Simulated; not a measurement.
# C2H8BClO: one molecule under many settings, part 2 of 2

Gaussian basis; the settings change from run to run.

## (7) revPBE0/ANO-RCC-VTZP

Options: atoms shaken by 0.08 Å, finite nuclei, D3(BJ) dispersion.

Contents of in.yaml:

```yaml
crystal:
  periodic: [false, false, false]
  atoms:
    - {symbol: C, position_ang: [-1.482244, -0.046170, -0.199718]}
    - {symbol: B, position_ang: [0.041059, 0.293679, -0.132197]}
    - {symbol: C, position_ang: [1.013247, -0.781450, -0.471853]}
    - {symbol: O, position_ang: [0.541264, 0.766892, 1.473491]}
    - {symbol: Cl, position_ang: [0.251107, 1.816950, -1.072370]}
    - {symbol: H, position_ang: [-2.153999, 0.556774, 0.332492]}
    - {symbol: H, position_ang: [-1.896980, -0.491410, -1.025364]}
    - {symbol: H, position_ang: [-1.668230, -1.000944, 0.362058]}
    - {symbol: H, position_ang: [0.855409, -1.920888, 0.062578]}
    - {symbol: H, position_ang: [2.113814, -0.616584, -0.483166]}
    - {symbol: H, position_ang: [1.092558, -1.368257, -1.567079]}
    - {symbol: H, position_ang: [1.451665, 1.041479, 1.370743]}
    - {symbol: H, position_ang: [-0.044944, 1.447105, 1.520089]}
basis:
  gaussian: {orbitals: ANO-RCC-VTZP, nuclear_model: gaussian}
hamiltonian: {xc: {name: revPBE0}, dispersion: d3bj}
output: {forces: true}
```

Command:

```sh
$ dft run in.yaml --threads 4 --pin off --events-out ev --progress --plain --max-ram 10444MiB
```

Standard output (excerpt; [...] marks lines left out):

```text
Functional definition: revPBE0
  name "revPBE0"
  cite "Zhang & Yang, Phys. Rev. Lett. 80, 890 (1998) doi:10.1103/PhysRevLett.80.890"
  cite "Adamo & Barone, J. Chem. Phys. 110, 6158 (1999) doi:10.1063/1.478522"
  cite "Perdew, Burke & Ernzerhof, Phys. Rev. Lett. 77, 3865 (1996) doi:10.1103/PhysRevLett.77.3865"
[...]
1776 factors; their error is unknown
[...]
mean field -17490.16328461 eV, -642.7516454509 hartree, gradient 2.0e-5 eV, S^2 0.000000; 0 other end points of the search recorded, 0 dependent functions left out
[...]
reference -17490.16335166 eV, -642.7516479151 hartree; 25, 25 occupied and 241, 241 virtual orbitals, 1776 factors
Total energy: -17490.77680026 eV, -642.7741917351 hartree
Relativity: scalar
Atom 0 at    -1.482244    -0.046170    -0.199718 Å, force     0.615316    -2.527752     3.749180 eV/Å
[...]
Atom 3 at     0.541264     0.766892     1.473491 Å, force     1.348961    -3.896338    -0.595296 eV/Å
Atom 4 at     0.251107     1.816950    -1.072370 Å, force     0.703682     1.495110    -0.483985 eV/Å
Atom 5 at    -2.153999     0.556774     0.332492 Å, force    -1.128596     1.563797     0.165957 eV/Å
Atom 6 at    -1.896980    -0.491410    -1.025364 Å, force    -0.673954     0.196770    -3.051069 eV/Å
Atom 7 at    -1.668230    -1.000944     0.362058 Å, force     0.634992     0.304419     0.548168 eV/Å
Atom 8 at     0.855409    -1.920888     0.062578 Å, force     0.362230     3.340749    -0.578057 eV/Å
Atom 9 at     2.113814    -0.616584    -0.483166 Å, force    -0.483779     0.377722     0.810874 eV/Å
Atom 10 at     1.092558    -1.368257    -1.567079 Å, force    -1.187541     2.233458     2.086591 eV/Å
Atom 11 at     1.451665     1.041479     1.370743 Å, force     0.065737     0.536637    -0.019432 eV/Å
Atom 12 at    -0.044944     1.447105     1.520089 Å, force    -2.066202     3.671267     0.708941 eV/Å
Dipole moment:     0.204778     0.014969     0.651557 e Å
```

Run time: 9.5 s. Hardware: 4 threads of Arm Neoverse V2, shared host; peak memory 1.2 GiB.

Largest force 8.687 eV/Å, dipole 3.28 D.

## (8) BLYP/def2-SVP

Set apart from the defaults: unrestricted orbitals, high accuracy.

Contents of in.yaml:

```yaml
crystal:
  periodic: [false, false, false]
  atoms:
    - {symbol: C, position_ang: [-1.503688, -0.151519, -0.107401]}
    - {symbol: B, position_ang: [0.030534, 0.228613, -0.206422]}
    - {symbol: C, position_ang: [1.103180, -0.882358, -0.557623]}
    - {symbol: O, position_ang: [0.437421, 0.699206, 1.385386]}
    - {symbol: Cl, position_ang: [0.325097, 1.839960, -1.116077]}
    - {symbol: H, position_ang: [-2.137342, 0.670306, 0.242966]}
    - {symbol: H, position_ang: [-1.873490, -0.421403, -1.100461]}
    - {symbol: H, position_ang: [-1.668770, -1.014752, 0.545082]}
    - {symbol: H, position_ang: [1.002591, -1.763702, 0.083696]}
    - {symbol: H, position_ang: [2.137756, -0.528180, -0.495177]}
    - {symbol: H, position_ang: [0.954870, -1.214271, -1.588925]}
    - {symbol: H, position_ang: [1.339618, 1.045791, 1.338187]}
    - {symbol: H, position_ang: [-0.127278, 1.457408, 1.591670]}
basis:
  gaussian: {orbitals: def2-SVP}
magnetization: {spin_polarized: true, initial_magnetization: 0}
hamiltonian: {xc: {name: BLYP}}
accuracy: high
```

Launched as before.

Standard output:

```text
Functional definition: BLYP
  name "BLYP"
  cite "Becke, Phys. Rev. A 38, 3098 (1988) doi:10.1103/PhysRevA.38.3098"
  cite "Lee, Yang & Parr, Phys. Rev. B 37, 785 (1988) doi:10.1103/PhysRevB.37.785"
  parameter beta = 0.0042
  parameter a = 0.04918
  parameter b = 0.132
  parameter c = 0.2533
  parameter d = 0.349
  exchange = b88_x(beta = beta)
  correlation = lyp_c(a = a, b = b, c = c, d = d)
2777 factors; integrals over basis functions are off by at most 3.7e-9 eV
mean field evaluation 1: about -17425.3211 eV, gradient 6.0e1 eV
mean field evaluation 2: about -17395.9351 eV, gradient 9.4e1 eV
mean field evaluation 4: about -17441.7503 eV, gradient 7.0e0 eV
mean field evaluation 8: about -17441.9620 eV, gradient 9.5e-2 eV
mean field evaluation 16: about -17441.9621 eV, gradient 4.2e-6 eV
mean field -17441.96205406 eV, -640.9802829002 hartree, gradient 8.7e-8 eV, S^2 0.000000; 0 other end points of the search recorded, 0 dependent functions left out
reference -17441.96211449 eV, -640.9802851209 hartree; 25, 25 occupied and 89, 89 virtual orbitals, 2777 factors
Total energy: -17441.96211449 eV, -640.9802851209 hartree
```

Run time: 3.9 s. Hardware: 4 threads of Arm Neoverse V2, shared host; peak memory 0.46 GiB.

⟨S²⟩ 0.000.

## (9) r2SCAN/def2-mTZVPP

Set apart from the defaults: a grid of angular degree 47.

in.yaml: that of step 8 with these lines changed.

```diff
@@ -17,5 +17,4 @@
 basis:
-  gaussian: {orbitals: def2-SVP}
-magnetization: {spin_polarized: true, initial_magnetization: 0}
-hamiltonian: {xc: {name: BLYP}}
-accuracy: high
+  gaussian: {orbitals: def2-mTZVPP, final_grid: {core_spheres: 20, valence_spheres: 16, degree: 47}}
+hamiltonian: {xc: {name: r2SCAN}}
+output: {forces: true}
```

Same command.

Standard output (excerpt; [...] marks lines left out):

```text
Functional definition: r2SCAN
  name "r2SCAN"
  cite "Furness, Kaplan, Ning, Perdew & Sun, J. Phys. Chem. Lett. 11, 8208 (2020) doi:10.1021/acs.jpclett.0c02405"
  cite "Furness, Kaplan, Ning, Perdew & Sun, J. Phys. Chem. Lett. 11, 9248 (2020) doi:10.1021/acs.jpclett.0c03077"
  parent r2scan
[...]
1419 factors; their error is unknown
[...]
mean field -17450.86881013 eV, -641.3076001484 hartree, gradient 8.3e-6 eV, S^2 0.000000; 0 other end points of the search recorded, 0 dependent functions left out
[...]
reference -17450.86882069 eV, -641.3076005367 hartree; 25, 25 occupied and 123, 123 virtual orbitals, 1419 factors
Total energy: -17450.86882069 eV, -641.3076005367 hartree
Atom 0 at    -1.503688    -0.151519    -0.107401 Å, force     0.045991     0.010995     0.010741 eV/Å
Atom 1 at     0.030534     0.228613    -0.206422 Å, force    -0.075095    -0.237023    -0.046256 eV/Å
[...]
Atom 3 at     0.437421     0.699206     1.385386 Å, force    -0.053186    -0.272608     0.132193 eV/Å
Atom 4 at     0.325097     1.839960    -1.116077 Å, force     0.040379     0.230450    -0.141534 eV/Å
Atom 5 at    -2.137342     0.670306     0.242966 Å, force    -0.036661     0.025059     0.006745 eV/Å
Atom 6 at    -1.873490    -0.421403    -1.100461 Å, force    -0.020461    -0.007712    -0.028818 eV/Å
Atom 7 at    -1.668770    -1.014752     0.545082 Å, force    -0.012402    -0.035292     0.021728 eV/Å
Atom 8 at     1.002591    -1.763702     0.083696 Å, force    -0.001176    -0.038251     0.019615 eV/Å
Atom 9 at     2.137756    -0.528180    -0.495177 Å, force     0.044286     0.002187    -0.007405 eV/Å
Atom 10 at     0.954870    -1.214271    -1.588925 Å, force     0.003298    -0.014246    -0.033029 eV/Å
Atom 11 at     1.339618     1.045791     1.338187 Å, force     0.147774     0.123823     0.003617 eV/Å
Atom 12 at    -0.127278     1.457408     1.591670 Å, force    -0.055242     0.180628     0.038192 eV/Å
Dipole moment:     0.144252     0.048091     0.756434 e Å
```

Run time: 3 s. Hardware: 4 threads of Arm Neoverse V2, shared host.

Largest force 0.308 eV/Å, dipole 3.71 D.

## (10) PBEsol/def2-SVPD

Set apart from the defaults: atoms shaken by 0.08 Å, D3(BJ) with three-body dispersion.

Contents of in.yaml:

```yaml
crystal:
  periodic: [false, false, false]
  atoms:
    - {symbol: C, position_ang: [-1.355018, -0.086214, -0.149628]}
    - {symbol: B, position_ang: [0.084196, 0.234148, -0.145152]}
    - {symbol: C, position_ang: [1.084700, -1.003404, -0.648759]}
    - {symbol: O, position_ang: [0.400664, 0.546875, 1.325293]}
    - {symbol: Cl, position_ang: [0.314266, 1.883770, -1.030821]}
    - {symbol: H, position_ang: [-2.217393, 0.692741, 0.210802]}
    - {symbol: H, position_ang: [-1.731656, -0.561004, -1.027092]}
    - {symbol: H, position_ang: [-1.711202, -0.986038, 0.630290]}
    - {symbol: H, position_ang: [0.963075, -1.794667, 0.079235]}
    - {symbol: H, position_ang: [2.294325, -0.478197, -0.437046]}
    - {symbol: H, position_ang: [0.937751, -1.163584, -1.590762]}
    - {symbol: H, position_ang: [1.370862, 1.050142, 1.307829]}
    - {symbol: H, position_ang: [-0.194912, 1.360338, 1.575774]}
basis:
  gaussian: {orbitals: def2-SVPD}
hamiltonian: {xc: {name: PBEsol}, dispersion: d3bjatm}
output: {forces: true}
```

Launched as before.

Standard output (excerpt; [...] marks lines left out):

```text
Functional definition: PBEsol
  name "PBEsol"
  cite "Perdew et al., Phys. Rev. Lett. 100, 136406 (2008) doi:10.1103/PhysRevLett.100.136406"
  cite "Perdew, Burke & Ernzerhof, Phys. Rev. Lett. 77, 3865 (1996) doi:10.1103/PhysRevLett.77.3865"
  parent pbesol
[...]
1470 factors; their error is unknown
[...]
mean field -17392.81941406 eV, -639.1743241905 hartree, gradient 1.3e-5 eV, S^2 0.000000; 0 other end points of the search recorded, 0 dependent functions left out
[...]
reference -17392.81946779 eV, -639.1743261648 hartree; 25, 25 occupied and 149, 149 virtual orbitals, 1470 factors
Total energy: -17392.92793860 eV, -639.1783123936 hartree
Atom 0 at    -1.355018    -0.086214    -0.149628 Å, force    -6.288214    -1.591079     3.680802 eV/Å
Atom 1 at     0.084196     0.234148    -0.145152 Å, force     2.423408    -0.720662    -1.270304 eV/Å
[...]
Atom 3 at     0.400664     0.546875     1.325293 Å, force     2.696821     3.702941     1.504733 eV/Å
Atom 4 at     0.314266     1.883770    -1.030821 Å, force     0.504213     0.282016    -0.062078 eV/Å
Atom 5 at    -2.217393     0.692741     0.210802 Å, force     1.919750    -0.972159    -0.988029 eV/Å
Atom 6 at    -1.731656    -0.561004    -1.027092 Å, force    -0.464292    -0.211545    -1.607816 eV/Å
Atom 7 at    -1.711202    -0.986038     0.630290 Å, force     1.305139     1.640178    -1.324700 eV/Å
Atom 8 at     0.963075    -1.794667     0.079235 Å, force    -0.003282    -0.969276     0.117670 eV/Å
Atom 9 at     2.294325    -0.478197    -0.437046 Å, force    -3.071391    -1.707597    -0.842110 eV/Å
Atom 10 at     0.937751    -1.163584    -1.590762 Å, force    -0.723537    -1.575164    -6.520771 eV/Å
Atom 11 at     1.370862     1.050142     1.307829 Å, force    -2.641089    -1.661271     0.041631 eV/Å
Atom 12 at    -0.194912     1.360338     1.575774 Å, force     0.803622    -1.595626    -0.481423 eV/Å
Dipole moment:     0.064773     0.040725     0.803428 e Å
```

It took 1.6 s on 4 threads of Arm Neoverse V2, shared host.

Largest force 10.078 eV/Å, dipole 3.88 D.

## (11) The runs in one table

| level | charge | multiplicity | geometry | functions | energy (eV) | time |
| --- | --- | --- | --- | --- | --- | --- |
| SVWN5/def2-SVPD | 0 | 1 | scaled | 174 | -17359.308 | 6 s |
| B3LYP5/x2c-TZVPPall | 0 | 3 | scaled | 278 | -17482.730 | 8.5 s |
| B2GP-PLYP/cc-pVTZ | 0 | 1 | scaled | 266 | -17444.350 | 4.5 s |
| B97M-V/def2-TZVPP | 0 | 1 | relaxed | 278 | -17451.495 | 8 s |
| r2SCAN/cc-pVTZ-DK | -1 | 2 | relaxed | 266 | -17490.916 | 8.5 s |
| revPBE0/ANO-RCC-VTZP | 0 | 1 | shaken | 266 | -17490.777 | 9.5 s |
| BLYP/def2-SVP | 0 | 1 | relaxed | 114 | -17441.962 | 3.9 s |
| r2SCAN/def2-mTZVPP | 0 | 1 | relaxed | 148 | -17450.869 | 3 s |
| PBEsol/def2-SVPD | 0 | 1 | shaken | 174 | -17392.928 | 1.6 s |

## (12) Outcome

What follows sums up all 2 parts.

```
                                         quantity                        value
                                             runs                            9
                                         quickest      PBEsol/def2-SVPD, 1.6 s
                                          slowest  revPBE0/ANO-RCC-VTZP, 9.5 s
spread of total energies, same state and geometry                       9.5 eV
```

Run time spans a factor of 6, from PBEsol/def2-SVPD to revPBE0/ANO-RCC-VTZP. The jobs differ in tasks and options as well as level. At the PBE0-D4/def2-TZVP geometry and in the same state, runs without warnings or point charges leave forces up to 0.31 eV/Å (r2SCAN/def2-mTZVPP), against 10.1 eV/Å where the atoms were moved.
